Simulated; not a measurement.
# Pb: trial inputs, part 2 of 2

The task: vary one input for Pb at random, run each variation, and where one fails, undo its changes one group at a time.

DFT PBE, scalar-relativistic, plane waves, PAW for the reference; the trials change it, as their inputs show. The steps go on from the part before.

These settings were drawn at random to show what each does; none of the numbers is a converged property of the crystal.

The input of step 2, to which the differences refer:

```yaml
crystal:
  lattice:
    - [3.4715901269, 0.0, 0.0]
    - [-1.7357950634, 3.0064852414, 0.0]
    - [0.0, 0.0, 5.99738957]
  atoms:
    - { symbol: Pb, position: [0.33333333, 0.66666667, 0.25] }
    - { symbol: Pb, position: [0.66666667, 0.33333333, 0.75] }
basis:
  ecutwfc: 420
kpoints:
  mp_grid: { grid: [6, 6, 4] }
hamiltonian:
  xc: pbe
scf:
  occupations: { method: gaussian, width: 0.1 }
output:
  forces: true
  stress: true
  eigenvalues: true
```

### Step 7. Trial 4, with the dispersion correction set back

This is Pb in the hcp structure; at room conditions it is fcc.

The input, input.yaml:

```yaml
crystal:
  lattice:
    - [3.4715901269, 0.0, 0.0]
    - [-1.7357950634, 3.0064852414, 0.0]
    - [0.0, 0.0, 5.99738957]
  atoms:
    - { symbol: Pb, position: [0.3333333333, 0.6666666667, 0.25] }
    - { symbol: Pb, position: [0.6666666667, 0.3333333333, 0.75] }
total_charge: -0.5
basis:
  ecutwfc: "20 Ha"
kpoints:
  mp_grid: { grid: [6, 4, 5] }
hamiltonian:
  xc: pbe
scf:
  occupations: { method: gaussian, width: 0.1 }
  convergence: { dr2_threshold: "1e-4 eV" }
  max_iter: 64
output:
  forces: true
  stress: true
  eigenvalues: true
```

Started as:

```console
dft run input.yaml --threads 1 --pin off --max-ram 1331MiB --backend cpu --events-out ev --progress --plain --runs-dir out
```

The log of the run, cut to the lines that bear on the results:

```text
Warning: crystal.symmetry: narrowed to the stabiliser of the k-point mesh — unitary ops 24 → 4; excluded 20 operations that carry a point of the 6×4×5 mesh (shift [0, 0, 0]) off the mesh (the run samples exactly the mesh kpoints.mp_grid names, as under crystal.symmetry.detect: false, and [...]
Warning: scf.convergence.dr2_threshold = 1e-4 eV is looser than this run's default, which is 1e-7 eV or tighter. The error in the forces grows as the threshold's square root, so leave the key out unless less accurate forces are enough
Warning: output.stress: scf.convergence.dr2_threshold = 1e-4 eV is looser than the 2e-10 eV advised for a printed stress (1e-10 eV for each atom of the cell: 2). What an SCF threshold leaves in a stress goes as its square root, and in the free energy as the threshold itself, and one [...]
Warning: RAYON_NUM_THREADS=1 ignored (pool sized by the plan → 1); use --threads N
[...]
Pseudopotentials: kind: paw
Pseudopotential: Pb, paw, valence charge 14, recommended cutoff 420 eV (normal), Pb.paw
Functional definition: PBE
[...]
Crystal: 2 atoms, lattice volume = 62.596 Å³
Basis set: ecut = 544.22772491976 eV, 1823 PW (Γ), exchange–correlation on 54×54×96 points (8 copies of the dense FFT grid, shifted against one another)
Bands: 19, of which v1, the nominal top of the filled ones, is band 14 counted from 1 (13 counted from 0)
Symmetry: 4 space group operations
k-points: 42 of 120
[...]
SCF iter   1: F=—  HF=-23807.874884 eV  |F-HF|=—  |Δ(HF+E_count)|=         —  Δρ=3.78e-2  dr2=9.85e-1  ethr=1.77e-3  ⟨swp⟩=6.2  Hψ=4022  notcnv=0
[...]
SCF iter   6: F=-23807.421876 eV  HF=-23807.421875 eV  |F-HF|=4.19e-7  |Δ(HF+E_count)|=   6.95e-6  Δρ=6.26e-5  dr2=2.87e-6  ethr=1.78e-7  ⟨swp⟩=6.8  Hψ=4480  notcnv=0
[...]
SCF converged after 6 iterations
Free energy (F): -23807.421876 eV
[...]
E sigma→0 (E₀):  -23807.417929 eV
Entropy (-TS):   -0.007893 eV (-3.946 meV/atom)
Fermi energy:    10.818459 eV
[...]
--- Forces (eV/Å), atoms counted from 1 ---
  atom   1  Pb    -0.00086662    -0.01607178     0.00000000
  atom   2  Pb     0.00086662     0.01607178     0.00000000
[...]
--- Stress (GPa, compression-positive) ---
        0.051506      -1.595480       0.000000
       -1.595480       1.790896       0.000000
        0.000000       0.000000      -3.114955
  P = ⅓ Tr σ = -0.4242 GPa (-4.242 kbar)
--- Band table (eV; the first three rows and the last of 42) ---
  k-point 0: bands = ["-6.6387", "-6.6370", "-6.6085", "-6.6053", "-6.5933", "-6.5909", "-6.4966", "-6.4836", "-6.3794", "-6.3664", "-1.1639", "1.8605", "6.1805", "16.3892", "16.4043", "16.6398", "17.9137", "17.9287", "19.5644"]
[...]
```

Run time: 7.7 s. Hardware: 1 thread of an x86-64 CPU, shared host; peak memory 0.38 GiB.

The run converges in 6 SCF iterations on 42 irreducible k-points: pressure -0.42 GPa (with the neutralising background of the charged cell), largest force 0.016 eV/Å, no gap on the mesh. It warns that the SCF threshold is loose for the forces; that the mesh lowers the symmetry; that the typed SCF threshold is loose for the stress.

### Step 8. Trial 5

The input, input.yaml:

```yaml
crystal:
  lattice:
    - [3.4715901269, 0.0, 0.0]
    - [-1.7357950634, 3.0064852414, 0.0]
    - [0.0, 0.0, 5.99738957]
  atoms:
    - { symbol: Pb, position: [0.3333333333, 0.6666666667, 0.25] }
    - { symbol: Pb, position: [0.6666666667, 0.3333333333, 0.75] }
basis:
  ecutwfc: 420
kpoints:
  mp_grid: { grid: [4, 3, 5] }
hamiltonian:
  xc: pbe
scf:
  occupations: { method: gaussian, width: 0.1 }
  algorithm: density_mixing
  max_iter: 85
output:
  forces: true
  stress: true
  eigenvalues: true
magnetization:
  spin_polarized: true
```

Started as:

```console
dft run input.yaml --threads 1 --pin off --max-ram 1331MiB --backend cpu --events-out ev --progress --plain --runs-dir out
```

The log of the run, cut to the lines that bear on the results:

```text
Warning: crystal.symmetry: narrowed to the stabiliser of the k-point mesh — unitary ops 24 → 4; excluded 20 operations that carry a point of the 4×3×5 mesh (shift [0, 0, 0]) off the mesh (the run samples exactly the mesh kpoints.mp_grid names, as under crystal.symmetry.detect: false, and [...]
Warning: RAYON_NUM_THREADS=1 ignored (pool sized by the plan → 1); use --threads N
[...]
Pseudopotentials: kind: paw
Pseudopotential: Pb, paw, valence charge 14, recommended cutoff 420 eV (normal), Pb.paw
Functional definition: PBE
[...]
Crystal: 2 atoms, lattice volume = 62.596 Å³
Basis set: ecut = 420 eV, 1215 PW (Γ), exchange–correlation on 48×48×90 points (8 copies of the dense FFT grid, shifted against one another)
Bands: 18, of which v1, the nominal top of the filled ones, is band 14 counted from 1 (13 counted from 0)
Symmetry: 4 space group operations
k-points: 21 of 60
[...]
SCF converged after 9 iterations
Magnetization: 0.0000 μB (14.0000 up, 14.0000 down)
Absolute magnetization: 0.0000 μB (∫|ρ↑−ρ↓|)
Spin contamination: 0.0000 ħ² per cell (⟨S²⟩ above its minimum at these occupations)
Per-site moments (μB) at R_I (Å): [(0.0, 1.4320309273408576), (0.0, 1.4320309273408576)]
Free energy (F): -23812.665212 eV
[...]
E sigma→0 (E₀):  -23812.660992 eV
Entropy (-TS):   -0.008440 eV (-4.220 meV/atom)
Fermi energy:    10.412510 eV
[...]
--- Forces (eV/Å), atoms counted from 1 ---
  atom   1  Pb     0.03308381     0.02891341     0.00000000
  atom   2  Pb    -0.03308381    -0.02891341     0.00000000
[...]
--- Stress (GPa, compression-positive) ---
        1.508814      -6.337796       0.000000
       -6.337796       2.480348       0.000000
        0.000000       0.000000      -1.891117
  P = ⅓ Tr σ = 0.6993 GPa (6.993 kbar)
--- Band table (eV; the first three rows and the last of 42) ---
  k-point 0 ↑: bands = ["-6.6261", "-6.6237", "-6.5661", "-6.5554", "-6.5513", "-6.5442", "-6.4874", "-6.4417", "-6.3715", "-6.3256", "-1.0520", "1.9430", "6.3417", "16.4929", "16.5356", "16.7546", "18.0177", "18.0593"]
[...]
```

It took 4.2 s on 1 thread of an x86-64 CPU, shared host; peak memory 0.33 GiB.

The run converges in 9 SCF iterations on 21 irreducible k-points: energy 25.9 meV per atom above the reference, pressure 0.70 GPa, largest force 0.044 eV/Å, no gap on the mesh, cell moment 0.00 μB. It warns that no starting moments were given; that the state wasn't tested for a lower one; that the mesh lowers the symmetry.

### Step 9. Trial 6

Edit input.yaml of step 2 so:

```diff
@@ -6,4 +6,4 @@
   atoms:
-    - { symbol: Pb, position: [0.33333333, 0.66666667, 0.25] }
-    - { symbol: Pb, position: [0.66666667, 0.33333333, 0.75] }
+    - { symbol: Pb, position: [0.3333333333, 0.6666666667, 0.25] }
+    - { symbol: Pb, position: [0.6666666667, 0.3333333333, 0.75] }
 basis:
@@ -13,3 +13,3 @@
 hamiltonian:
-  xc: pbe
+  xc: lda
 scf:
```

Started as:

```console
dft run input.yaml --threads 1 --pin off --max-ram 1331MiB --backend cpu --events-out ev --progress --plain --runs-dir out
```

The log of the run, cut to the lines that bear on the results:

```text
[...]
SCF converged after 7 iterations
Free energy (F): -23204.558674 eV
[...]
E sigma→0 (E₀):  -23204.553668 eV
Entropy (-TS):   -0.010012 eV (-5.006 meV/atom)
Fermi energy:    10.213075 eV
[...]
--- Forces (eV/Å), atoms counted from 1 ---
  atom   1  Pb     0.00000000    -0.00000000     0.00000000
  atom   2  Pb    -0.00000000     0.00000000     0.00000000
[...]
--- Stress (GPa, compression-positive) ---
       -2.566986       0.000000       0.000000
        0.000000      -2.566986       0.000000
        0.000000       0.000000      -3.536496
  P = ⅓ Tr σ = -2.8902 GPa (-28.902 kbar)
--- Band table (eV; the first three rows and the last of 21) ---
  k-point 0: bands = ["-6.8456", "-6.8454", "-6.8099", "-6.8099", "-6.7948", "-6.7948", "-6.6965", "-6.6965", "-6.5786", "-6.5786", "-1.4555", "1.5094", "5.9993", "16.0782", "16.0782", "16.3248", "17.5926", "17.5926"]
[...]
```

Run time: 2.7 s. Hardware: 1 thread of an x86-64 CPU, shared host; peak memory 0.31 GiB.

The run converges in 7 SCF iterations on 21 irreducible k-points: pressure -2.89 GPa, no gap on the mesh.

### Step 10. Trial 7

The input, input.yaml:

```yaml
crystal:
  lattice:
    - [3.4715901269, 0.0, 0.0]
    - [-1.7357950634, 3.0064852414, 0.0]
    - [0.0, 0.0, 5.99738957]
  atoms:
    - { symbol: Pb, position: [0.3333333333, 0.6666666667, 0.25] }
    - { symbol: Pb, position: [0.6666666667, 0.3333333333, 0.75] }
total_charge: 1
basis:
  ecutwfc: "0.4 keV"
kpoints:
  mp_grid: { grid: [6, 6, 4] }
hamiltonian:
  xc: pbesol
  dispersion: rvv10
scf:
  occupations: { method: methfessel_paxton }
  algorithm: direct_min
  max_iter: 88
output:
  forces: true
  stress: true
  eigenvalues: true
```

Started as:

```console
dft run input.yaml --threads 1 --pin off --max-ram 1331MiB --backend cpu --events-out ev --progress --plain --runs-dir out
```

The log of the run:

```text
Error: YAML parse error: error: line 11 column 12: unknown unit factor `keV`
  --> <input>:11:12
   |
 9 | total_charge: 1
10 | basis:
11 |   ecutwfc: "0.4 keV"
   |            ^ unknown unit factor `keV`
12 | kpoints:
13 |   mp_grid: { grid: [6, 6, 4] }
   |
```

Run time: 0.03 s. Hardware: 1 thread, shared host; peak memory 0.05 GiB.

The program refuses the input.

### Step 11. Trial 7, with the wavefunction cutoff set back

Edit input.yaml of step 10 so:

```diff
@@ -10,3 +10,3 @@
 basis:
-  ecutwfc: "0.4 keV"
+  ecutwfc: 420
 kpoints:
```

Started as:

```console
dft run input.yaml --threads 1 --pin off --max-ram 1331MiB --backend cpu --events-out ev --progress --plain --runs-dir out
```

The log of the run:

```text
Error: inconsistent input (hamiltonian.dispersion, hamiltonian.xc): `dispersion: rvv10` has no transferable b for PBE exchange — Sabatini et al. (2013) fitted b=6.3 to rPW86, and the PBE refits of Peng & Perdew (2017) are task-dependent (b=6.6 S22 / b=10.0 layered). Use `xc: {exchange: rpw86, correlation: pbe}` for the original rVV10 or `xc: r2scan` for the r²SCAN+rVV10 pairing
```

Wall time 0.04 s (1 thread, shared host); peak memory 0.05 GiB.

The program refuses the input.

### Step 12. Trial 7, with the dispersion correction set back

Edit input.yaml of step 11 so:

```diff
@@ -15,3 +15,2 @@
   xc: pbesol
-  dispersion: rvv10
 scf:
```

Started as:

```console
dft run input.yaml --threads 1 --pin off --max-ram 1331MiB --backend cpu --events-out ev --progress --plain --runs-dir out
```

The log of the run, cut to the lines that bear on the results:

```text
[...]
SCF converged after 7 iterations
Stability not checked: this state was not tested for a lower state beside it, because cold or Methfessel-Paxton smearing, or corrected tetrahedra, fill the levels in a way that the test cannot read (fill_not_monotonic; see scf.lower_state_search)
Free energy (F): -23519.928391 eV
[...]
E sigma→0 (E₀):  -23519.928288 eV
Entropy (-TS):   -0.000414 eV (-0.207 meV/atom)
Fermi energy:    9.645138 eV
[...]
--- Forces (eV/Å), atoms counted from 1 ---
  atom   1  Pb     0.00000000    -0.00000000     0.00000000
  atom   2  Pb     0.00000000     0.00000000     0.00000000
[...]
--- Stress (GPa, compression-positive) ---
        2.342184      -0.000000       0.000000
       -0.000000       2.342184       0.000000
        0.000000       0.000000       1.043099
  P = ⅓ Tr σ = 1.9092 GPa (19.092 kbar)
--- Band table (eV; the first three rows and the last of 21) ---
  k-point 0: bands = ["-6.6275", "-6.6232", "-6.5541", "-6.5541", "-6.5396", "-6.5396", "-6.4734", "-6.4734", "-6.3585", "-6.3585", "-0.9943", "1.9482", "6.4960", "16.5886", "16.5886", "16.8262", "18.1164", "18.1164"]
[...]
```

It took 8 s on 1 thread of an x86-64 CPU, shared host; peak memory 0.35 GiB.

The run converges in 7 SCF iterations on 21 irreducible k-points: pressure 1.91 GPa (with the neutralising background of the charged cell), no gap on the mesh.

### Step 13. Summary of the trials

What follows sums up all 2 parts.

| trial | keys drawn | first outcome | set back | last run, energy against the reference (per atom) | its CPU time |
| --- | --- | --- | --- | --- | --- |
| 1 | the wavefunction cutoff, the SCF limits, the k-points, the grid and accuracy keys | converged | none | -17.2 meV | 1.7 s |
| 2 | the wavefunction cutoff | converged | none | 139 meV | 1.8 s |
| 3 | the wavefunction cutoff, the k-points | converged | none | -101 meV | 1 s |
| 4 | the charge, the dispersion correction, the wavefunction cutoff, the SCF limits, the k-points | refused | the dispersion correction | n/a | 7.6 s |
| 5 | the k-points, the solver, the spin settings | converged | none | 25.9 meV | 4.1 s |
| 6 | the functional | converged | none | n/a | 2.6 s |
| 7 | the charge, the dispersion correction, the wavefunction cutoff, the occupations, the solver, the functional | refused | the wavefunction cutoff, the dispersion correction | n/a | 7.9 s |

Of the 7 drawn inputs in this table 5 converged at once. Energies (at zero smearing) are compared only where functional, U, dispersion, potentials, charge, fields and number of atoms are the reference's. The inputs are trials, many of them unsound on purpose. Their numbers show the effect of the settings and aren't properties of the material.
